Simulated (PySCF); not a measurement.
# CH6FSi3 radical: electronic structure in real space

Aim: take CH6FSi3 radical and measure its response to a uniform field, analyse its density (charges, bond critical points, surface potential) and see where an electron leaves and enters.

Program: PySCF 2.14.0. Level of theory: levels as typed in each script, gas phase, geometry from GFN2-xTB. These are calculated values, not measurements.

### 1 The system as given

SMILES `F[SiH]1[SiH]C[SiH2]1`, 11 atoms, charge 0, spin multiplicity 2.

Bond lengths: F1–Si2 1.633 Å, Si2–Si3 2.315 Å, Si2–Si5 2.333 Å, Si2–H6 1.471 Å, Si3–C4 1.945 Å, Si3–H7 1.480 Å, C4–Si5 1.927 Å, C4–H8 1.091 Å, C4–H9 1.089 Å, Si5–H10 1.466 Å, Si5–H11 1.468 Å. Angles: F1–Si2–Si3 107.9°, F1–Si2–Si5 115.1°, F1–Si2–H6 97.1°, Si3–Si2–Si5 80.4°, Si3–Si2–H6 136.9°, Si5–Si2–H6 120.0°, Si2–Si3–C4 88.4°, Si2–Si3–H7 129.5°, C4–Si3–H7 110.3°, Si3–C4–Si5 101.6°, Si3–C4–H8 111.2°, Si3–C4–H9 114.0°, Si5–C4–H8 111.3°, Si5–C4–H9 113.6°, H8–C4–H9 105.4°, Si2–Si5–C4 88.4°, Si2–Si5–H10 121.1°, Si2–Si5–H11 117.3° and more.

Coordinates:

```xyz
11

F    -2.2352   -0.1194   -0.6454
Si   -1.0524   -0.1002    0.4801
Si    0.4372    1.5802   -0.0843
C     1.8387    0.2342   -0.1741
Si    0.8201   -1.3952   -0.0275
H    -1.8942   -0.4469    1.6353
H     0.8927    2.7419    0.7121
H     2.5401    0.3396    0.6543
H     2.4463    0.2881   -1.0757
H     0.8855   -2.1804   -1.2639
H     1.3470   -2.2613    1.0343
```

### 2 Response to an electric field (BLYP/aug-cc-pvdz)

input.py

```python
import numpy as np
from pyscf import gto, scf, dft
from pyscf.scf import atom_ks, atom_hf
from scipy.linalg import block_diag

def solve(mol, dm0=None, hcore=None):
    mf = (dft.UKS if mol.spin else dft.RKS)(mol, xc='blyp')
    mf.grids.level = 3
    mf = mf.density_fit(auxbasis='def2-universal-jkfit')
    mf.conv_tol, mf.max_cycle = 1e-8, 80
    if hcore is not None:
        mf.get_hcore = lambda *args: hcore
    mf.kernel(dm0)
    if not mf.converged:
        mf = mf.newton().run(mf.mo_coeff, mf.mo_occ, max_cycle=30)
    assert mf.converged, 'SCF not converged'
    return mf

mol = gto.M(atom='''
F     -2.23524    -0.11944    -0.64538
Si    -1.05243    -0.10015     0.48008
Si     0.43716     1.58023    -0.08425
C      1.83873     0.23416    -0.17415
Si     0.82008    -1.39517    -0.02747
H     -1.89415    -0.44685     1.63526
H      0.89267     2.74193     0.71212
H      2.54007     0.33963     0.65430
H      2.44629     0.28810    -1.07574
H      0.88555    -2.18041    -1.26388
H      1.34696    -2.26128     1.03428
''', basis='aug-cc-pvdz', charge=0, spin=1, verbose=4)
field = np.array([-0.0, -0.0, -0.002])  # atomic units
mol.set_common_orig(mol.atom_charges() @ mol.atom_coords() / mol.atom_charges().sum())
mf = solve(mol)
out = dict(dm0=mf.make_rdm1(), d0=mf.dip_moment(unit='AU'), e0=mf.e_tot)
for name, sign in (('p', 1), ('m', -1)):
    h = mf.get_hcore() + sign * np.einsum('x,xij->ij', field, mol.intor('int1e_r'))
    mi = solve(mol, mf.make_rdm1(), h)
    out.update({'dm' + name: mi.make_rdm1(), 'd' + name: mi.dip_moment(unit='AU'), 'e' + name: mi.e_tot})
# spherically averaged free atoms, for the promolecule
atm = atom_ks.get_atm_nrks(mol, xc='blyp')
pro = block_diag(*[(atm[a[0]][2] * atm[a[0]][3]) @ atm[a[0]][2].T for a in mol._atom])
np.savez('result.npz', pro=pro, **out)
```

Run with:

```
> OMP_NUM_THREADS=1 python input.py
```

The program printed:

```text
[ENV] PYSCF_TMPDIR <dir>
[ENV] PYSCF_MAX_MEMORY 1375
[INPUT] verbose = 4
[INPUT] num. atoms = 11
[INPUT] num. electrons = 63
[INPUT] charge = 0
[INPUT] spin (= nelec alpha-beta = 2S) = 1
[INPUT] symmetry False subgroup None
[INPUT] Mole.unit = angstrom
[INPUT] Symbol           X                Y                Z      unit          X                Y                Z       unit  Magmom
[INPUT]  1 F     -2.235240000000  -0.119440000000  -0.645380000000 AA   -4.223991422673  -0.225708888318  -1.219591446272 Bohr   0.0
[INPUT]  2 Si    -1.052430000000  -0.100150000000   0.480080000000 AA   -1.988804465276  -0.189256071375   0.907219717881 Bohr   0.0
[INPUT]  3 Si     0.437160000000   1.580230000000  -0.084250000000 AA    0.826112672615   2.986201913821  -0.159209425995 Bohr   0.0
[INPUT]  4 C      1.838730000000   0.234160000000  -0.174150000000 AA    3.474696117022   0.442498269328  -0.329095804593 Bohr   0.0
[INPUT]  5 Si     0.820080000000  -1.395170000000  -0.027470000000 AA    1.549726600233  -2.636489197209  -0.051910776642 Bohr   0.0
[INPUT]  6 H     -1.894150000000  -0.446850000000   1.635260000000 AA   -3.579424738845  -0.844424118762   3.090193542456 Bohr   0.0
[INPUT]  7 H      0.892670000000   2.741930000000   0.712120000000 AA    1.686901819615   5.181496752729   1.345711767825 Bohr   0.0
[INPUT]  8 H      2.540070000000   0.339630000000   0.654300000000 AA    4.800036637224   0.641807683686   1.236447803303 Bohr   0.0
[INPUT]  9 H      2.446290000000   0.288100000000  -1.075740000000 AA    4.622818121262   0.544430096487  -2.032853981240 Bohr   0.0
[INPUT] 10 H      0.885550000000  -2.180410000000  -1.263880000000 AA    1.673446969609  -4.120377739263  -2.388387054315 Bohr   0.0
[INPUT] 11 H      1.346960000000  -2.261280000000   1.034280000000 AA    2.545385500744  -4.273199890956   1.954505936115 Bohr   0.0

nuclear repulsion = 344.72610764838
number of shells = 70
number of NR pGTOs = 286
number of NR cGTOs = 181
basis = aug-cc-pvdz
ecp = {}

******** <class 'pyscf.df.df_jk.DFUKS'> ********
method = DFUKS
initial guess = minao
damping factor = 0
level_shift factor = 0
DIIS = <class 'pyscf.scf.diis.CDIIS'>
diis_start_cycle = 1
diis_space = 8
diis_damp = 0
SCF conv_tol = 1e-08
SCF conv_tol_grad = None
SCF max_cycles = 80
direct_scf = False
number electrons alpha = 32  beta = 31
XC library pyscf.dft.libxc version 7.0.0
    S. Lehtola, C. Steigemann, M. J.T. Oliveira, and M. A.L. Marques.,  SoftwareX 7, 1–5 (2018)
XC functionals = blyp
    A. D. Becke.,  Phys. Rev. A 38, 3098 (1988)
    C. Lee, W. Yang, and R. G. Parr.,  Phys. Rev. B 37, 785 (1988)
    B. Miehlich, A. Savin, H. Stoll, and H. Preuss.,  Chem. Phys. Lett. 157, 200 (1989)
radial grids:
    Treutler-Ahlrichs [JCP 102, 346 (1995); DOI:10.1063/1.469408] (M4) radial grids

becke partition: Becke, JCP 88, 2547 (1988); DOI:10.1063/1.454033
pruning grids: <function nwchem_prune at 0xe6ec1078f600>
grids dens level: 3
symmetrized grids: False
atomic radii adjust function: <function treutler_atomic_radii_adjust at 0xe6ec107c4540>
small_rho_cutoff = 0
Set gradient conv threshold to 0.0001
tot grids = 144768
init E= -1010.20281266153
[... the frontier-level lines of each cycle are left out ...]


cycle= 1 E= -1009.85849199457  delta_E= 0.344  |g|= 0.527  |ddm|= 3.62
cycle= 2 E= -1009.26658230254  delta_E= 0.592  |g|= 1.28  |ddm|= 1.77
cycle= 3 E= -1009.97586875638  delta_E= -0.709  |g|= 0.121  |ddm|= 1.29
cycle= 4 E= -1009.97880099862  delta_E= -0.00293  |g|= 0.0905  |ddm|= 0.241
cycle= 5 E= -1009.982719299  delta_E= -0.00392  |g|= 0.0149  |ddm|= 0.129
cycle= 6 E= -1009.98290731749  delta_E= -0.000188  |g|= 0.00456  |ddm|= 0.0375
cycle= 7 E= -1009.98292263672  delta_E= -1.53e-05  |g|= 0.00115  |ddm|= 0.00914
cycle= 8 E= -1009.98292359651  delta_E= -9.6e-07  |g|= 0.00026  |ddm|= 0.00248
cycle= 9 E= -1009.982923656  delta_E= -5.95e-08  |g|= 0.000111  |ddm|= 0.000744
cycle= 10 E= -1009.98292366567  delta_E= -9.66e-09  |g|= 3.7e-05  |ddm|= 0.00025
Extra cycle  E= -1009.98292366445  delta_E= 1.21e-09  |g|= 6.26e-05  |ddm|= 0.000165
converged SCF energy = -1009.98292366445  <S^2> = 0.75288826  2S+1 = 2.0028862
Dipole moment(X, Y, Z, A.U.):  0.70803,  0.14671,  0.31357

******** <class 'pyscf.df.df_jk.DFUKS'> ********
method = DFUKS
initial guess = minao
damping factor = 0
level_shift factor = 0
DIIS = <class 'pyscf.scf.diis.CDIIS'>
diis_start_cycle = 1
diis_space = 8
diis_damp = 0
SCF conv_tol = 1e-08
SCF conv_tol_grad = None
SCF max_cycles = 80
direct_scf = False
number electrons alpha = 32  beta = 31
XC library pyscf.dft.libxc version 7.0.0
    S. Lehtola, C. Steigemann, M. J.T. Oliveira, and M. A.L. Marques.,  SoftwareX 7, 1–5 (2018)
XC functionals = blyp
    A. D. Becke.,  Phys. Rev. A 38, 3098 (1988)
    C. Lee, W. Yang, and R. G. Parr.,  Phys. Rev. B 37, 785 (1988)
    B. Miehlich, A. Savin, H. Stoll, and H. Preuss.,  Chem. Phys. Lett. 157, 200 (1989)
radial grids:
    Treutler-Ahlrichs [JCP 102, 346 (1995); DOI:10.1063/1.469408] (M4) radial grids

becke partition: Becke, JCP 88, 2547 (1988); DOI:10.1063/1.454033
pruning grids: <function nwchem_prune at 0xe6ec1078f600>
grids dens level: 3
symmetrized grids: False
atomic radii adjust function: <function treutler_atomic_radii_adjust at 0xe6ec107c4540>
small_rho_cutoff = 0
Overwritten attributes  get_hcore  of <class 'pyscf.df.df_jk.DFUKS'>
Set gradient conv threshold to 0.0001
tot grids = 144768
init E= -1009.98229652201
cycle= 1 E= -1009.98224521375  delta_E= 5.13e-05  |g|= 0.0156  |ddm|= 0.0711
...
SCF conv_tol = 1e-09
SCF conv_tol_grad = None
SCF max_cycles = 50
direct_scf = True
direct_scf_tol = 1e-13
XC library pyscf.dft.libxc version 7.0.0
    S. Lehtola, C. Steigemann, M. J.T. Oliveira, and M. A.L. Marques.,  SoftwareX 7, 1–5 (2018)
XC functionals = blyp
    A. D. Becke.,  Phys. Rev. A 38, 3098 (1988)
    C. Lee, W. Yang, and R. G. Parr.,  Phys. Rev. B 37, 785 (1988)
    B. Miehlich, A. Savin, H. Stoll, and H. Preuss.,  Chem. Phys. Lett. 157, 200 (1989)
radial grids:
    Treutler-Ahlrichs [JCP 102, 346 (1995); DOI:10.1063/1.469408] (M4) radial grids

becke partition: Becke, JCP 88, 2547 (1988); DOI:10.1063/1.454033
pruning grids: <function nwchem_prune at 0xe6ec1078f600>
grids dens level: 3
symmetrized grids: False
atomic radii adjust function: <function treutler_atomic_radii_adjust at 0xe6ec107c4540>
User specified grid scheme (100, 434)
small_rho_cutoff = 0
Set gradient conv threshold to 3.16228e-05
tot grids = 25232
init E= 245.024438163993
cycle= 1 E= 245.02691072361  delta_E= 0.00247  |g|=    0  |ddm|= 0.168
cycle= 2 E= 245.033088137569  delta_E= 0.00618  |g|=    0  |ddm|= 0.224
cycle= 3 E= 245.020415228016  delta_E= -0.0127  |g|=    0  |ddm|= 0.112
cycle= 4 E= 245.020585202563  delta_E= 0.00017  |g|=    0  |ddm|= 0.0399
cycle= 5 E= 245.020196745649  delta_E= -0.000388  |g|=    0  |ddm|= 0.02
cycle= 6 E= 245.020201507303  delta_E= 4.76e-06  |g|=    0  |ddm|= 0.0066
cycle= 7 E= 245.020190849285  delta_E= -1.07e-05  |g|=    0  |ddm|= 0.0033
cycle= 8 E= 245.020190982431  delta_E= 1.33e-07  |g|=    0  |ddm|= 0.00111
cycle= 9 E= 245.020190683416  delta_E= -2.99e-07  |g|=    0  |ddm|= 0.000553
cycle= 10 E= 245.020190687141  delta_E= 3.73e-09  |g|=    0  |ddm|= 0.000185
cycle= 11 E= 245.020190678687  delta_E= -8.45e-09  |g|=    0  |ddm|= 0.000113
cycle= 12 E= 245.020190678652  delta_E= -3.5e-11  |g|=    0  |ddm|= 4.56e-06
Extra cycle  E= 245.020190678657  delta_E= 4.72e-12  |g|=    0  |ddm|= 6.49e-06
Atomic HF for atom  F  converged. SCF energy = 245.020190678657

******** <class 'pyscf.scf.atom_ks.AtomSphAverageRKS'> ********
method = AtomSphAverageRKS
initial guess = vsap
damping factor = 0
level_shift factor = 0
diis_start_cycle = 1
diis_space = 12
SCF conv_tol = 1e-09
SCF conv_tol_grad = None
SCF max_cycles = 50
direct_scf = True
direct_scf_tol = 1e-13
XC library pyscf.dft.libxc version 7.0.0
    S. Lehtola, C. Steigemann, M. J.T. Oliveira, and M. A.L. Marques.,  SoftwareX 7, 1–5 (2018)
XC functionals = blyp
    A. D. Becke.,  Phys. Rev. A 38, 3098 (1988)
    C. Lee, W. Yang, and R. G. Parr.,  Phys. Rev. B 37, 785 (1988)
    B. Miehlich, A. Savin, H. Stoll, and H. Preuss.,  Chem. Phys. Lett. 157, 200 (1989)
radial grids:
    Treutler-Ahlrichs [JCP 102, 346 (1995); DOI:10.1063/1.469408] (M4) radial grids

becke partition: Becke, JCP 88, 2547 (1988); DOI:10.1063/1.454033
pruning grids: <function nwchem_prune at 0xe6ec1078f600>
grids dens level: 3
symmetrized grids: False
atomic radii adjust function: <function treutler_atomic_radii_adjust at 0xe6ec107c4540>
User specified grid scheme (100, 434)
small_rho_cutoff = 0
Set gradient conv threshold to 3.16228e-05
tot grids = 24008
init E= 55.3883058821458
cycle= 1 E= 55.3809683309448  delta_E= -0.00734  |g|=    0  |ddm|= 0.301
cycle= 2 E= 55.3791179257908  delta_E= -0.00185  |g|=    0  |ddm|= 0.233
cycle= 3 E= 55.3777832876666  delta_E= -0.00133  |g|=    0  |ddm|= 0.115
cycle= 4 E= 55.3777258338021  delta_E= -5.75e-05  |g|=    0  |ddm|= 0.0404
cycle= 5 E= 55.3776860661646  delta_E= -3.98e-05  |g|=    0  |ddm|= 0.0202
cycle= 6 E= 55.3776843181039  delta_E= -1.75e-06  |g|=    0  |ddm|= 0.00703
cycle= 7 E= 55.3776831171637  delta_E= -1.2e-06  |g|=    0  |ddm|= 0.00352
cycle= 8 E= 55.3776830641435  delta_E= -5.3e-08  |g|=    0  |ddm|= 0.00122
cycle= 9 E= 55.3776830277656  delta_E= -3.64e-08  |g|=    0  |ddm|= 0.000612
cycle= 10 E= 55.3776830261583  delta_E= -1.61e-09  |g|=    0  |ddm|= 0.000213
cycle= 11 E= 55.3776830249985  delta_E= -1.16e-09  |g|=    0  |ddm|= 7.12e-05
cycle= 12 E= 55.377683024975  delta_E= -2.35e-11  |g|=    0  |ddm|= 8.32e-06
Extra cycle  E= 55.3776830249726  delta_E= -2.44e-12  |g|=    0  |ddm|= 7.59e-06
Atomic HF for atom  Si  converged. SCF energy = 55.3776830249726

******** <class 'pyscf.scf.atom_ks.AtomSphAverageRKS'> ********
method = AtomSphAverageRKS
initial guess = vsap
damping factor = 0
level_shift factor = 0
diis_start_cycle = 1
diis_space = 12
SCF conv_tol = 1e-09
SCF conv_tol_grad = None
SCF max_cycles = 50
direct_scf = True
direct_scf_tol = 1e-13
XC library pyscf.dft.libxc version 7.0.0
    S. Lehtola, C. Steigemann, M. J.T. Oliveira, and M. A.L. Marques.,  SoftwareX 7, 1–5 (2018)
XC functionals = blyp
    A. D. Becke.,  Phys. Rev. A 38, 3098 (1988)
    C. Lee, W. Yang, and R. G. Parr.,  Phys. Rev. B 37, 785 (1988)
    B. Miehlich, A. Savin, H. Stoll, and H. Preuss.,  Chem. Phys. Lett. 157, 200 (1989)
radial grids:
    Treutler-Ahlrichs [JCP 102, 346 (1995); DOI:10.1063/1.469408] (M4) radial grids

becke partition: Becke, JCP 88, 2547 (1988); DOI:10.1063/1.454033
pruning grids: <function nwchem_prune at 0xe6ec1078f600>
grids dens level: 3
symmetrized grids: False
atomic radii adjust function: <function treutler_atomic_radii_adjust at 0xe6ec107c4540>
User specified grid scheme (100, 434)
small_rho_cutoff = 0
Set gradient conv threshold to 3.16228e-05
tot grids = 24752
init E= 307.028707558384
cycle= 1 E= 306.985794407803  delta_E= -0.0429  |g|=    0  |ddm|= 0.75
cycle= 2 E= 306.98164148022  delta_E= -0.00415  |g|=    0  |ddm|= 0.664
cycle= 3 E= 306.933970356393  delta_E= -0.0477  |g|=    0  |ddm|= 0.327
cycle= 4 E= 306.933934683001  delta_E= -3.57e-05  |g|=    0  |ddm|= 0.0313
cycle= 5 E= 306.933839976549  delta_E= -9.47e-05  |g|=    0  |ddm|= 0.016
cycle= 6 E= 306.933839744091  delta_E= -2.32e-07  |g|=    0  |ddm|= 0.00269
cycle= 7 E= 306.933839051722  delta_E= -6.92e-07  |g|=    0  |ddm|= 0.00135
cycle= 8 E= 306.933839050671  delta_E= -1.05e-09  |g|=    0  |ddm|= 0.000181
cycle= 9 E= 306.933839047541  delta_E= -3.13e-09  |g|=    0  |ddm|= 7.88e-05
cycle= 10 E= 306.933839047531  delta_E= -9.95e-12  |g|=    0  |ddm|= 3.19e-06
Extra cycle  E= 306.93383904753  delta_E= -6.25e-13  |g|=    0  |ddm|= 3.56e-06
Atomic HF for atom  C  converged. SCF energy = 306.93383904753

******** <class 'pyscf.scf.atom_ks.AtomSphAverageRKS'> ********
method = AtomSphAverageRKS
initial guess = vsap
damping factor = 0
level_shift factor = 0
diis_start_cycle = 1
diis_space = 12
SCF conv_tol = 1e-09
SCF conv_tol_grad = None
SCF max_cycles = 50
direct_scf = True
direct_scf_tol = 1e-13
XC library pyscf.dft.libxc version 7.0.0
    S. Lehtola, C. Steigemann, M. J.T. Oliveira, and M. A.L. Marques.,  SoftwareX 7, 1–5 (2018)
XC functionals = blyp
    A. D. Becke.,  Phys. Rev. A 38, 3098 (1988)
    C. Lee, W. Yang, and R. G. Parr.,  Phys. Rev. B 37, 785 (1988)
    B. Miehlich, A. Savin, H. Stoll, and H. Preuss.,  Chem. Phys. Lett. 157, 200 (1989)
radial grids:
    Treutler-Ahlrichs [JCP 102, 346 (1995); DOI:10.1063/1.469408] (M4) radial grids

becke partition: Becke, JCP 88, 2547 (1988); DOI:10.1063/1.454033
pruning grids: <function nwchem_prune at 0xe6ec1078f600>
grids dens level: 3
symmetrized grids: False
atomic radii adjust function: <function treutler_atomic_radii_adjust at 0xe6ec107c4540>
User specified grid scheme (100, 434)
small_rho_cutoff = 0
Set gradient conv threshold to 3.16228e-05
tot grids = 26240
init E= 344.28931181407
cycle= 1 E= 344.265900323572  delta_E= -0.0234  |g|=    0  |ddm|= 0.359
cycle= 2 E= 344.264545865982  delta_E= -0.00135  |g|=    0  |ddm|= 0.0883
cycle= 3 E= 344.264461012254  delta_E= -8.49e-05  |g|=    0  |ddm|= 0.0218
cycle= 4 E= 344.264455768307  delta_E= -5.24e-06  |g|=    0  |ddm|= 0.00545
cycle= 5 E= 344.264455442746  delta_E= -3.26e-07  |g|=    0  |ddm|= 0.00136
cycle= 6 E= 344.264455422555  delta_E= -2.02e-08  |g|=    0  |ddm|= 0.000338
cycle= 7 E= 344.264455421302  delta_E= -1.25e-09  |g|=    0  |ddm|= 8.41e-05
cycle= 8 E= 344.26445542123  delta_E= -7.21e-11  |g|=    0  |ddm|= 1.07e-05
Extra cycle  E= 344.26445542122  delta_E= -1e-11  |g|=    0  |ddm|= 7.52e-06
Atomic HF for atom  H  converged. SCF energy = 344.26445542122
```

Wall time 2.6 min (1 thread of Arm Neoverse V1, shared host); peak memory 0.67 GiB.

The free atoms at the end serve only for the promolecule density; their printed energies are not used.

### 3 What the saved matrices give

Change of the density in a field of 0.10 V/Å.

The induced dipole is 0.43 D (along the field); α along this axis, from the fields in both directions, is 84 bohr³ (12.5 Å³).

[end of part 1 of 3]
